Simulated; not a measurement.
# Excited configurations of Zr³⁺

How tightly is the outer electron of Zr³⁺ held in higher orbitals? Ground state, ion and excited configurations are run in turn.

The numbers are computed with a radial shooting solver on a logarithmic mesh, Libxc functionals (scalar-relativistic Kohn-Sham, SCAN, spin-polarised, spherical densities, finite nucleus; open shells are filled with parallel spins first), except any that are marked as measured or tabulated.

2 further runs of the same task are left out: 2 that didn't finish.

### Step 1. The atom as given

```
element            : zirconium (Z = 40)
charge             : +3
electrons          : 37
configuration      : [Kr] 4d1
nuclear rms radius : 4.2694 fm
```

Outer shells as boxes (Hund's rule):

Zr³⁺
```
[Kr] core
4d [↑ ][  ][  ][  ][  ]
```

### Step 2. Ground configuration: [Kr] 4d1

Input:

```text
Z 40
configuration [Kr] 4d1
relativity scalar-relativistic
functional scan,scan
spin polarised
nucleus finite rms 4.2694 fm
c 137.035999084
```

Launch:

```bash
> python run_ks.py task.json out
```

All runs below come from this command, one after another.

### Step 3. The ion: [Kr]

Input: that of step 2 with these lines changed.

```diff
@@ -1,3 +1,3 @@
 Z 40
-configuration [Kr] 4d1
+configuration [Kr]
 relativity scalar-relativistic
```

### Step 4. Outer electron in 4f: [Kr] 4f1

Input: that of step 3 with these lines changed.

```diff
@@ -1,3 +1,3 @@
 Z 40
-configuration [Kr]
+configuration [Kr] 4f1
 relativity scalar-relativistic
```

### Step 5. Outer electron in 5p: [Kr] 5p1

Input: that of step 4 with these lines changed.

```diff
@@ -1,3 +1,3 @@
 Z 40
-configuration [Kr] 4f1
+configuration [Kr] 5p1
 relativity scalar-relativistic
```

### Step 6. Outer electron in 5f: [Kr] 5f1

Input: that of step 5 with these lines changed.

```diff
@@ -1,3 +1,3 @@
 Z 40
-configuration [Kr] 5p1
+configuration [Kr] 5f1
 relativity scalar-relativistic
```

### Step 7. Outer electron in 6p: [Kr] 6p1

Input: that of step 6 with these lines changed.

```diff
@@ -1,3 +1,3 @@
 Z 40
-configuration [Kr] 5f1
+configuration [Kr] 6p1
 relativity scalar-relativistic
```

### Step 8. Outer electron in 6d: [Kr] 6d1

Input: that of step 7 with these lines changed.

```diff
@@ -1,3 +1,3 @@
 Z 40
-configuration [Kr] 6p1
+configuration [Kr] 6d1
 relativity scalar-relativistic
```

### Step 9. Outer electron in 7p: [Kr] 7p1

Input: that of step 8 with these lines changed.

```diff
@@ -1,3 +1,3 @@
 Z 40
-configuration [Kr] 6d1
+configuration [Kr] 7p1
 relativity scalar-relativistic
```

### Step 10. Outer electron in 7d: [Kr] 7d1

Input: that of step 9 with these lines changed.

```diff
@@ -1,3 +1,3 @@
 Z 40
-configuration [Kr] 7p1
+configuration [Kr] 7d1
 relativity scalar-relativistic
```

### Step 11. Outer electron in 7f: [Kr] 7f1

Input: that of step 10 with these lines changed.

```diff
@@ -1,3 +1,3 @@
 Z 40
-configuration [Kr] 7d1
+configuration [Kr] 7f1
 relativity scalar-relativistic
```

Before running it: what results should come out? Wanted: for each run, outer orbital; excitation; binding; n*; quantum defect; <r>.

The runs gave:

| outer orbital | excitation (eV) | binding (eV) | n* | quantum defect | <r> (bohr) |
| --- | --- | --- | --- | --- | --- |
| 4f | 19.555 | 14.308 | 3.901 | 0.099 | 3.962 |
| 5p | 10.023 | 23.840 | 3.022 | 1.978 | 3.314 |
| 5f | 24.395 | 9.468 | 4.795 | 0.205 | 6.989 |
| 6p | 20.490 | 13.373 | 4.035 | 1.965 | 5.996 |
| 6d | 23.834 | 10.029 | 4.659 | 1.341 | 7.542 |
| 7p | 25.257 | 8.606 | 5.030 | 1.970 | 9.412 |
| 7d | 27.050 | 6.813 | 5.653 | 1.347 | 11.43 |
| 7f | 28.993 | 4.870 | 6.686 | 0.314 | 15.39 |

Binding is E(ion) − E, and n* = 4/√(2·binding) in atomic units. The Δ-SCF energy to the ion that was run is 33.863 eV (NIST's first ionisation energy, to the ion's ground state: 34.418 eV, measured). Mean quantum defects: f 0.21, p 1.97, d 1.34. They fall with l, since high-l orbitals stay out of the core. Self-interaction in the functional shifts them, so they are the method's values and not measured ones. Open shells are spherical and high-spin; term and fine-structure splittings are not resolved.

**Sources of the measured values.**

NIST reports: ionisation energy of Zr³⁺ 34.4184 eV.

Timing: 10 timed runs behind this took 0.24 to 0.32 s of wall time each (median 0.29 s), on one thread of Arm Neoverse N1. The hosts were shared with other jobs.
